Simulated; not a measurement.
# BGe (doublet): PBE, BLYP, r2SCAN, B97M-V, PBE0, B3LYP, wB97M-V over vertical spin and charge gaps, def2-QZVPP

Aim: run BGe (doublet) with these functionals over vertical spin and charge gaps, and hold them against the top wave-function level at the same points.

The runs use an electronic-structure code, Gaussian basis; def2-QZVPP, all electrons in the functionals.

Plan: PBE, BLYP, r2SCAN, B97M-V, PBE0, B3LYP, wB97M-V, at charge 0, doublet; charge 0, quartet; charge 1, singlet; charge 1, triplet.

8 further runs of the same task are left out: 8 set aside as unsound or not needed.

**1. The system**

The geometry is a PBE0/def2-TZVP stationary point (not a proven minimum). No spin-orbit coupling is included. The filled d shell of Ge may be among the frozen orbitals whatever the setting's name suggests; the logs give the count.

2 atoms, charge 0, spin multiplicity 2.

Atoms are counted from 1 here; the program's logs count them from 0.

Bond lengths: Ge1–B2 1.987 Å.

No dispersion term is added; B97M-V, wB97M-V hold VV10 nonlocal correlation. B3LYP takes the VWN-RPA correlation.

The geometry shown and the zero of energy belong to the point charge 0, doublet. The yardstick, RCCSD(T), and other wave-function levels (R restricted, U unrestricted, valence and pair active spaces) come from earlier runs.

**2. PBE, charge 0, doublet**

File in.yaml:

```yaml
crystal:
  periodic: [false, false, false]
  atoms:
    - {symbol: Ge, position_ang: [0.000000, 0.000000, 0.000000]}
    - {symbol: B, position_ang: [0.000000, 0.000000, 1.987464]}
basis:
  gaussian: {orbitals: "def2-QZVPP.json"}
magnetization: {spin_polarized: true, initial_magnetization: 1}
hamiltonian: {xc: {name: PBE}}
output: {orbitals: {seedname: orbitals}}
```

Started as:

```bash
dft run in.yaml --threads 2 --pin off --events-out ev --progress --plain --max-ram 23808MiB --backend cuda --devices 0, --max-vram 18GiB
```

The log of the run, cut to the lines that bear on the results:

```text
Functional definition: PBE
  name "PBE"
  cite "Perdew, Burke & Ernzerhof, Phys. Rev. Lett. 77, 3865 (1996) doi:10.1103/PhysRevLett.77.3865"
  parent pbe
[...]
694 factors; their error is unknown
[...]
mean field -57181.39002460 eV, -2101.3773244656 hartree, gradient 1.8e-6 eV, S^2 1.762586; 12 other end points of the search recorded, 0 dependent functions left out
reference -57181.39005830 eV, -2101.3773257041 hartree; 19, 18 occupied and 127, 128 virtual orbitals, 694 factors
Total energy: -57181.39005830 eV, -2101.3773257041 hartree
```

Wall time 21 s (1 × H100 (card shared with other runs) with 2 threads of AMD EPYC 7R13, shared host); peak host memory 0.8 GiB.

From the report: ⟨S²⟩ of the determinant 1.763 (pure doublet: 0.75). The determinant is far from a pure spin state, so its energy mixes those of several spin states (harmless only where they are near-degenerate, as at dissociation).

**3. PBE, charge 0, quartet**

Edit in.yaml of step 2 so:

```diff
@@ -7,3 +7,3 @@
   gaussian: {orbitals: "def2-QZVPP.json"}
-magnetization: {spin_polarized: true, initial_magnetization: 1}
+magnetization: {spin_polarized: true, initial_magnetization: 3}
 hamiltonian: {xc: {name: PBE}}
```

The command is unchanged.

The log of the run, cut to the lines that bear on the results:

```text
Functional definition: PBE
  name "PBE"
  cite "Perdew, Burke & Ernzerhof, Phys. Rev. Lett. 77, 3865 (1996) doi:10.1103/PhysRevLett.77.3865"
  parent pbe
[...]
694 factors; their error is unknown
[...]
mean field -57181.72692060 eV, -2101.3897051656 hartree, gradient 6.8e-5 eV, S^2 3.751615; 0 other end points of the search recorded, 0 dependent functions left out
reference -57181.72695727 eV, -2101.3897065131 hartree; 20, 17 occupied and 126, 129 virtual orbitals, 694 factors
Total energy: -57181.72695727 eV, -2101.3897065131 hartree
```

Wall time 1.2 s (1 × H100 (card shared with other runs) with 2 threads of AMD EPYC 7R13, shared host); peak host memory 0.78 GiB.

From the report: ⟨S²⟩ of the determinant 3.752 (pure quartet: 3.75).

From charge 0, doublet: -32.5 kJ/mol.

**4. PBE, charge 1, singlet**

Edit in.yaml of step 3 so:

```diff
@@ -7,3 +7,4 @@
   gaussian: {orbitals: "def2-QZVPP.json"}
-magnetization: {spin_polarized: true, initial_magnetization: 3}
+total_charge: 1
+magnetization: {spin_polarized: true, initial_magnetization: 0}
 hamiltonian: {xc: {name: PBE}}
```

Launched as before.

The log of the run, cut to the lines that bear on the results:

```text
Functional definition: PBE
  name "PBE"
  cite "Perdew, Burke & Ernzerhof, Phys. Rev. Lett. 77, 3865 (1996) doi:10.1103/PhysRevLett.77.3865"
  parent pbe
[...]
694 factors; their error is unknown
[...]
mean field -57172.74648258 eV, -2101.0596801555 hartree, gradient 6.0e-6 eV, S^2 1.005748; 15 other end points of the search recorded, 0 dependent functions left out
reference -57172.74652078 eV, -2101.0596815594 hartree; 18, 18 occupied and 128, 128 virtual orbitals, 694 factors
Total energy: -57172.74652078 eV, -2101.0596815594 hartree
```

Wall time 11 s (1 × H100 (card shared with other runs) with 2 threads of AMD EPYC 7R13, shared host); peak host memory 0.81 GiB.

From the report: ⟨S²⟩ of the determinant 1.006 (pure singlet: 0.00). The determinant is far from a pure spin state, so its energy mixes those of several spin states (harmless only where they are near-degenerate, as at dissociation).

From charge 0, doublet: +834.0 kJ/mol.

**5. PBE, charge 1, triplet**

Edit in.yaml of step 4 so:

```diff
@@ -8,3 +8,3 @@
 total_charge: 1
-magnetization: {spin_polarized: true, initial_magnetization: 0}
+magnetization: {spin_polarized: true, initial_magnetization: 2}
 hamiltonian: {xc: {name: PBE}}
```

The command is unchanged.

The log of the run, cut to the lines that bear on the results:

```text
Functional definition: PBE
  name "PBE"
  cite "Perdew, Burke & Ernzerhof, Phys. Rev. Lett. 77, 3865 (1996) doi:10.1103/PhysRevLett.77.3865"
  parent pbe
[...]
694 factors; their error is unknown
[...]
mean field -57172.95316684 eV, -2101.0672756617 hartree, gradient 8.2e-6 eV, S^2 2.018772; 6 other end points of the search recorded, 0 dependent functions left out
reference -57172.95320765 eV, -2101.0672771617 hartree; 19, 17 occupied and 127, 129 virtual orbitals, 694 factors
Total energy: -57172.95320765 eV, -2101.0672771617 hartree
```

It took 8 s on 1 × H100 (card shared with other runs) with 2 threads of AMD EPYC 7R13, shared host; peak host memory 0.8 GiB.

From the report: ⟨S²⟩ of the determinant 2.019 (pure triplet: 2.00).

From charge 0, doublet: +814.0 kJ/mol.

**6. BLYP, charge 0, doublet**

File in.yaml:

```yaml
crystal:
  periodic: [false, false, false]
  atoms:
    - {symbol: Ge, position_ang: [0.000000, 0.000000, 0.000000]}
    - {symbol: B, position_ang: [0.000000, 0.000000, 1.987464]}
basis:
  gaussian: {orbitals: "def2-QZVPP.json"}
magnetization: {spin_polarized: true, initial_magnetization: 1}
hamiltonian: {xc: {name: BLYP}}
```

Launched as before.

The log of the run, cut to the lines that bear on the results:

```text
Functional definition: BLYP
  name "BLYP"
  cite "Becke, Phys. Rev. A 38, 3098 (1988) doi:10.1103/PhysRevA.38.3098"
  cite "Lee, Yang & Parr, Phys. Rev. B 37, 785 (1988) doi:10.1103/PhysRevB.37.785"
[...]
694 factors; their error is unknown
[...]
mean field -57192.61294675 eV, -2101.7897592477 hartree, gradient 8.1e-7 eV, S^2 1.756540; 9 other end points of the search recorded, 0 dependent functions left out
reference -57192.61318174 eV, -2101.7897678834 hartree; 19, 18 occupied and 127, 128 virtual orbitals, 694 factors
Total energy: -57192.61318174 eV, -2101.7897678834 hartree
```

It took 23 s on 1 × H100 (card shared with other runs) with 2 threads of AMD EPYC 7R13, shared host; peak host memory 0.8 GiB.

From the report: ⟨S²⟩ of the determinant 1.757 (pure doublet: 0.75). The determinant is far from a pure spin state, so its energy mixes those of several spin states (harmless only where they are near-degenerate, as at dissociation).

**7. BLYP, charge 0, quartet**

Edit in.yaml of step 6 so:

```diff
@@ -7,3 +7,3 @@
   gaussian: {orbitals: "def2-QZVPP.json"}
-magnetization: {spin_polarized: true, initial_magnetization: 1}
+magnetization: {spin_polarized: true, initial_magnetization: 3}
 hamiltonian: {xc: {name: BLYP}}
```

Launched as before.

The log of the run, cut to the lines that bear on the results:

```text
Functional definition: BLYP
  name "BLYP"
  cite "Becke, Phys. Rev. A 38, 3098 (1988) doi:10.1103/PhysRevA.38.3098"
  cite "Lee, Yang & Parr, Phys. Rev. B 37, 785 (1988) doi:10.1103/PhysRevB.37.785"
[...]
694 factors; their error is unknown
[...]
mean field -57192.87740008 eV, -2101.7994777282 hartree, gradient 5.1e-5 eV, S^2 3.751792; 0 other end points of the search recorded, 0 dependent functions left out
reference -57192.87763962 eV, -2101.7994865311 hartree; 20, 17 occupied and 126, 129 virtual orbitals, 694 factors
Total energy: -57192.87763962 eV, -2101.7994865311 hartree
```

Wall time 1.2 s (1 × H100 (card shared with other runs) with 2 threads of AMD EPYC 7R13, shared host); peak host memory 0.78 GiB.

From the report: ⟨S²⟩ of the determinant 3.752 (pure quartet: 3.75).

From charge 0, doublet: -25.5 kJ/mol.

**8. BLYP, charge 1, singlet**

Edit in.yaml of step 7 so:

```diff
@@ -7,3 +7,4 @@
   gaussian: {orbitals: "def2-QZVPP.json"}
-magnetization: {spin_polarized: true, initial_magnetization: 3}
+total_charge: 1
+magnetization: {spin_polarized: true, initial_magnetization: 0}
 hamiltonian: {xc: {name: BLYP}}
```

Launched as before.

The log of the run, cut to the lines that bear on the results:

```text
Functional definition: BLYP
  name "BLYP"
  cite "Becke, Phys. Rev. A 38, 3098 (1988) doi:10.1103/PhysRevA.38.3098"
  cite "Lee, Yang & Parr, Phys. Rev. B 37, 785 (1988) doi:10.1103/PhysRevB.37.785"
[...]
694 factors; their error is unknown
[...]
mean field -57184.16405841 eV, -2101.4792683281 hartree, gradient 8.0e-6 eV, S^2 1.005760; 20 other end points of the search recorded, 0 dependent functions left out
reference -57184.16431387 eV, -2101.4792777161 hartree; 18, 18 occupied and 128, 128 virtual orbitals, 694 factors
Total energy: -57184.16431387 eV, -2101.4792777161 hartree
```

It took 16 s on 1 × H100 (card shared with other runs) with 2 threads of AMD EPYC 7R13, shared host; peak host memory 0.81 GiB.

From the report: ⟨S²⟩ of the determinant 1.006 (pure singlet: 0.00). The determinant is far from a pure spin state, so its energy mixes those of several spin states (harmless only where they are near-degenerate, as at dissociation).

From charge 0, doublet: +815.2 kJ/mol.

**9. BLYP, charge 1, triplet**

Edit in.yaml of step 8 so:

```diff
@@ -8,3 +8,3 @@
 total_charge: 1
-magnetization: {spin_polarized: true, initial_magnetization: 0}
+magnetization: {spin_polarized: true, initial_magnetization: 2}
 hamiltonian: {xc: {name: BLYP}}
```

Same command.

The log of the run, cut to the lines that bear on the results:

```text
Functional definition: BLYP
  name "BLYP"
  cite "Becke, Phys. Rev. A 38, 3098 (1988) doi:10.1103/PhysRevA.38.3098"
  cite "Lee, Yang & Parr, Phys. Rev. B 37, 785 (1988) doi:10.1103/PhysRevB.37.785"
[...]
694 factors; their error is unknown
[...]
mean field -57184.32062043 eV, -2101.4850218761 hartree, gradient 3.6e-6 eV, S^2 2.017361; 11 other end points of the search recorded, 0 dependent functions left out
reference -57184.32087798 eV, -2101.4850313409 hartree; 19, 17 occupied and 127, 129 virtual orbitals, 694 factors
Total energy: -57184.32087798 eV, -2101.4850313409 hartree
```

Wall time 9 s (1 × H100 (card shared with other runs) with 2 threads of AMD EPYC 7R13, shared host); peak host memory 0.8 GiB.

From the report: ⟨S²⟩ of the determinant 2.017 (pure triplet: 2.00).

From charge 0, doublet: +800.1 kJ/mol.

**10. r2SCAN, charge 0, doublet**

File in.yaml:

```yaml
crystal:
  periodic: [false, false, false]
  atoms:
    - {symbol: Ge, position_ang: [0.000000, 0.000000, 0.000000]}
    - {symbol: B, position_ang: [0.000000, 0.000000, 1.987464]}
basis:
  gaussian: {orbitals: "def2-QZVPP.json"}
magnetization: {spin_polarized: true, initial_magnetization: 1}
hamiltonian: {xc: {name: r2SCAN}}
```

Same command.

The log of the run, cut to the lines that bear on the results:

```text
Functional definition: r2SCAN
  name "r2SCAN"
  cite "Furness, Kaplan, Ning, Perdew & Sun, J. Phys. Chem. Lett. 11, 8208 (2020) doi:10.1021/acs.jpclett.0c02405"
  cite "Furness, Kaplan, Ning, Perdew & Sun, J. Phys. Chem. Lett. 11, 9248 (2020) doi:10.1021/acs.jpclett.0c03077"
  parent r2scan
[...]
694 factors; their error is unknown
[...]
mean field -57190.27135594 eV, -2101.7037073726 hartree, gradient 2.3e-6 eV, S^2 1.769475; 11 other end points of the search recorded, 0 dependent functions left out
reference -57190.27137132 eV, -2101.7037079377 hartree; 19, 18 occupied and 127, 128 virtual orbitals, 694 factors
Total energy: -57190.27137132 eV, -2101.7037079377 hartree
```

Run time: 23 s. Hardware: 1 × H100 (card shared with other runs) with 2 threads of AMD EPYC 7R13, shared host; peak host memory 0.82 GiB.

From the report: ⟨S²⟩ of the determinant 1.769 (pure doublet: 0.75). The determinant is far from a pure spin state, so its energy mixes those of several spin states (harmless only where they are near-degenerate, as at dissociation).

**11. r2SCAN, charge 0, quartet**

Edit in.yaml of step 10 so:

```diff
@@ -7,3 +7,3 @@
   gaussian: {orbitals: "def2-QZVPP.json"}
-magnetization: {spin_polarized: true, initial_magnetization: 1}
+magnetization: {spin_polarized: true, initial_magnetization: 3}
 hamiltonian: {xc: {name: r2SCAN}}
```

Same command.

The log of the run, cut to the lines that bear on the results:

```text
Functional definition: r2SCAN
  name "r2SCAN"
  cite "Furness, Kaplan, Ning, Perdew & Sun, J. Phys. Chem. Lett. 11, 8208 (2020) doi:10.1021/acs.jpclett.0c02405"
  cite "Furness, Kaplan, Ning, Perdew & Sun, J. Phys. Chem. Lett. 11, 9248 (2020) doi:10.1021/acs.jpclett.0c03077"
  parent r2scan
[...]
694 factors; their error is unknown
[...]
mean field -57190.55737746 eV, -2101.7142184694 hartree, gradient 2.8e-5 eV, S^2 3.753612; 0 other end points of the search recorded, 0 dependent functions left out
reference -57190.55739298 eV, -2101.7142190398 hartree; 20, 17 occupied and 126, 129 virtual orbitals, 694 factors
Total energy: -57190.55739298 eV, -2101.7142190398 hartree
```

Run time: 1.2 s. Hardware: 1 × H100 (card shared with other runs) with 2 threads of AMD EPYC 7R13, shared host; peak host memory 0.8 GiB.

From the report: ⟨S²⟩ of the determinant 3.754 (pure quartet: 3.75).

From charge 0, doublet: -27.6 kJ/mol.

**12. r2SCAN, charge 1, singlet**

Edit in.yaml of step 11 so:

```diff
@@ -7,3 +7,4 @@
   gaussian: {orbitals: "def2-QZVPP.json"}
-magnetization: {spin_polarized: true, initial_magnetization: 3}
+total_charge: 1
+magnetization: {spin_polarized: true, initial_magnetization: 0}
 hamiltonian: {xc: {name: r2SCAN}}
```

The command is unchanged.

The log of the run, cut to the lines that bear on the results:

```text
Functional definition: r2SCAN
  name "r2SCAN"
  cite "Furness, Kaplan, Ning, Perdew & Sun, J. Phys. Chem. Lett. 11, 8208 (2020) doi:10.1021/acs.jpclett.0c02405"
  cite "Furness, Kaplan, Ning, Perdew & Sun, J. Phys. Chem. Lett. 11, 9248 (2020) doi:10.1021/acs.jpclett.0c03077"
  parent r2scan
[...]
694 factors; their error is unknown
[...]
mean field -57181.39695411 eV, -2101.3775791208 hartree, gradient 3.0e-6 eV, S^2 1.013175; 19 other end points of the search recorded, 0 dependent functions left out
reference -57181.39696961 eV, -2101.3775796903 hartree; 18, 18 occupied and 128, 128 virtual orbitals, 694 factors
Total energy: -57181.39696961 eV, -2101.3775796903 hartree
```

Wall time 26 s (1 × H100 (card shared with other runs) with 2 threads of AMD EPYC 7R13, shared host); peak host memory 0.83 GiB.

From the report: ⟨S²⟩ of the determinant 1.013 (pure singlet: 0.00). The determinant is far from a pure spin state, so its energy mixes those of several spin states (harmless only where they are near-degenerate, as at dissociation).

From charge 0, doublet: +856.2 kJ/mol.

**13. r2SCAN, charge 1, triplet**

Edit in.yaml of step 12 so:

```diff
@@ -8,3 +8,3 @@
 total_charge: 1
-magnetization: {spin_polarized: true, initial_magnetization: 0}
+magnetization: {spin_polarized: true, initial_magnetization: 2}
 hamiltonian: {xc: {name: r2SCAN}}
```

Same command.

The log of the run, cut to the lines that bear on the results:

```text
Functional definition: r2SCAN
  name "r2SCAN"
  cite "Furness, Kaplan, Ning, Perdew & Sun, J. Phys. Chem. Lett. 11, 8208 (2020) doi:10.1021/acs.jpclett.0c02405"
  cite "Furness, Kaplan, Ning, Perdew & Sun, J. Phys. Chem. Lett. 11, 9248 (2020) doi:10.1021/acs.jpclett.0c03077"
  parent r2scan
[...]
694 factors; their error is unknown
[...]
mean field -57181.64251779 eV, -2101.3866034194 hartree, gradient 6.2e-6 eV, S^2 2.150605; 11 other end points of the search recorded, 0 dependent functions left out
reference -57181.64253373 eV, -2101.3866040052 hartree; 19, 17 occupied and 127, 129 virtual orbitals, 694 factors
Total energy: -57181.64253373 eV, -2101.3866040052 hartree
```

It took 9.5 s on 1 × H100 (card shared with other runs) with 2 threads of AMD EPYC 7R13, shared host; peak host memory 0.82 GiB.

From the report: ⟨S²⟩ of the determinant 2.151 (pure triplet: 2.00).

From charge 0, doublet: +832.6 kJ/mol.

**14. B97M-V, charge 0, doublet**

File in.yaml:

```yaml
crystal:
  periodic: [false, false, false]
  atoms:
    - {symbol: Ge, position_ang: [0.000000, 0.000000, 0.000000]}
    - {symbol: B, position_ang: [0.000000, 0.000000, 1.987464]}
basis:
  gaussian: {orbitals: "def2-QZVPP.json"}
magnetization: {spin_polarized: true, initial_magnetization: 1}
hamiltonian: {xc: {name: B97M-V}}
```

The command is unchanged.

The log of the run, cut to the lines that bear on the results:

```text
Functional definition: B97M-V
  name "B97M-V"
  cite "Mardirossian & Head-Gordon, J. Chem. Phys. 142, 074111 (2015) doi:10.1063/1.4907719"
  cite "Becke, J. Chem. Phys. 107, 8554 (1997) doi:10.1063/1.475007"
  cite "Vydrov & Van Voorhis, J. Chem. Phys. 133, 244103 (2010) doi:10.1063/1.3521275"
  # Of w^i u^j: cxij and so on, Table III.
[...]
  gx(w, u) = cx00 + cx01*u + cx02*u^2 + (cx10 + cx11*u)*w
[...]
  gos(w, u) = cos00 + cos01*u + cos03*u^3 + cos10*w + cos32*w^3*u^2
[...]
      + integral(e_c_pw_mod_opposite_spin*gos(b97_w_opposite, b97_u_opposite)) + vv10(b, c)
694 factors; their error is unknown
[...]
mean field -57180.33681303 eV, -2101.3386196545 hartree, gradient 3.6e-6 eV, S^2 1.760281; 13 other end points of the search recorded, 0 dependent functions left out
reference -57180.33686009 eV, -2101.3386213838 hartree; 19, 18 occupied and 127, 128 virtual orbitals, 694 factors
Total energy: -57180.33686009 eV, -2101.3386213838 hartree
```

Wall time 50 s (1 × H100 (card shared with other runs) with 2 threads of AMD EPYC 7R13, shared host); peak host memory 0.85 GiB.

From the report: ⟨S²⟩ of the determinant 1.760 (pure doublet: 0.75). The determinant is far from a pure spin state, so its energy mixes those of several spin states (harmless only where they are near-degenerate, as at dissociation).

**15. B97M-V, charge 0, quartet**

Edit in.yaml of step 14 so:

```diff
@@ -7,3 +7,3 @@
   gaussian: {orbitals: "def2-QZVPP.json"}
-magnetization: {spin_polarized: true, initial_magnetization: 1}
+magnetization: {spin_polarized: true, initial_magnetization: 3}
 hamiltonian: {xc: {name: B97M-V}}
```

Launched as before.

The log of the run, cut to the lines that bear on the results:

```text
Functional definition: B97M-V
  name "B97M-V"
  cite "Mardirossian & Head-Gordon, J. Chem. Phys. 142, 074111 (2015) doi:10.1063/1.4907719"
  cite "Becke, J. Chem. Phys. 107, 8554 (1997) doi:10.1063/1.475007"
  cite "Vydrov & Van Voorhis, J. Chem. Phys. 133, 244103 (2010) doi:10.1063/1.3521275"
  # Of w^i u^j: cxij and so on, Table III.
[...]
  gx(w, u) = cx00 + cx01*u + cx02*u^2 + (cx10 + cx11*u)*w
[...]
  gos(w, u) = cos00 + cos01*u + cos03*u^3 + cos10*w + cos32*w^3*u^2
[...]
      + integral(e_c_pw_mod_opposite_spin*gos(b97_w_opposite, b97_u_opposite)) + vv10(b, c)
694 factors; their error is unknown
[...]
mean field -57180.79131921 eV, -2101.3553224485 hartree, gradient 3.5e-5 eV, S^2 3.753930; 0 other end points of the search recorded, 0 dependent functions left out
reference -57180.79136996 eV, -2101.3553243134 hartree; 20, 17 occupied and 126, 129 virtual orbitals, 694 factors
Total energy: -57180.79136996 eV, -2101.3553243134 hartree
```

Wall time 2.1 s (1 × H100 (card shared with other runs) with 2 threads of AMD EPYC 7R13, shared host); peak host memory 0.83 GiB.

From the report: ⟨S²⟩ of the determinant 3.754 (pure quartet: 3.75).

From charge 0, doublet: -43.9 kJ/mol.

**16. B97M-V, charge 1, singlet**

Edit in.yaml of step 15 so:

```diff
@@ -7,3 +7,4 @@
   gaussian: {orbitals: "def2-QZVPP.json"}
-magnetization: {spin_polarized: true, initial_magnetization: 3}
+total_charge: 1
+magnetization: {spin_polarized: true, initial_magnetization: 0}
 hamiltonian: {xc: {name: B97M-V}}
```

The command is unchanged.

The log of the run, cut to the lines that bear on the results:

```text
Functional definition: B97M-V
  name "B97M-V"
  cite "Mardirossian & Head-Gordon, J. Chem. Phys. 142, 074111 (2015) doi:10.1063/1.4907719"
  cite "Becke, J. Chem. Phys. 107, 8554 (1997) doi:10.1063/1.475007"
  cite "Vydrov & Van Voorhis, J. Chem. Phys. 133, 244103 (2010) doi:10.1063/1.3521275"
  # Of w^i u^j: cxij and so on, Table III.
[...]
  gx(w, u) = cx00 + cx01*u + cx02*u^2 + (cx10 + cx11*u)*w
[...]
  gos(w, u) = cos00 + cos01*u + cos03*u^3 + cos10*w + cos32*w^3*u^2
[...]
      + integral(e_c_pw_mod_opposite_spin*gos(b97_w_opposite, b97_u_opposite)) + vv10(b, c)
694 factors; their error is unknown
[...]
mean field -57171.71720704 eV, -2101.0218549768 hartree, gradient 6.3e-6 eV, S^2 1.014948; 19 other end points of the search recorded, 0 dependent functions left out
reference -57171.71726211 eV, -2101.0218570008 hartree; 18, 18 occupied and 128, 128 virtual orbitals, 694 factors
Total energy: -57171.71726211 eV, -2101.0218570008 hartree
```

Run time: 17 s. Hardware: 1 × H100 (card shared with other runs) with 2 threads of AMD EPYC 7R13, shared host; peak host memory 0.85 GiB.

From the report: ⟨S²⟩ of the determinant 1.015 (pure singlet: 0.00). The determinant is far from a pure spin state, so its energy mixes those of several spin states (harmless only where they are near-degenerate, as at dissociation).

From charge 0, doublet: +831.7 kJ/mol.

[end of part 1 of 2]
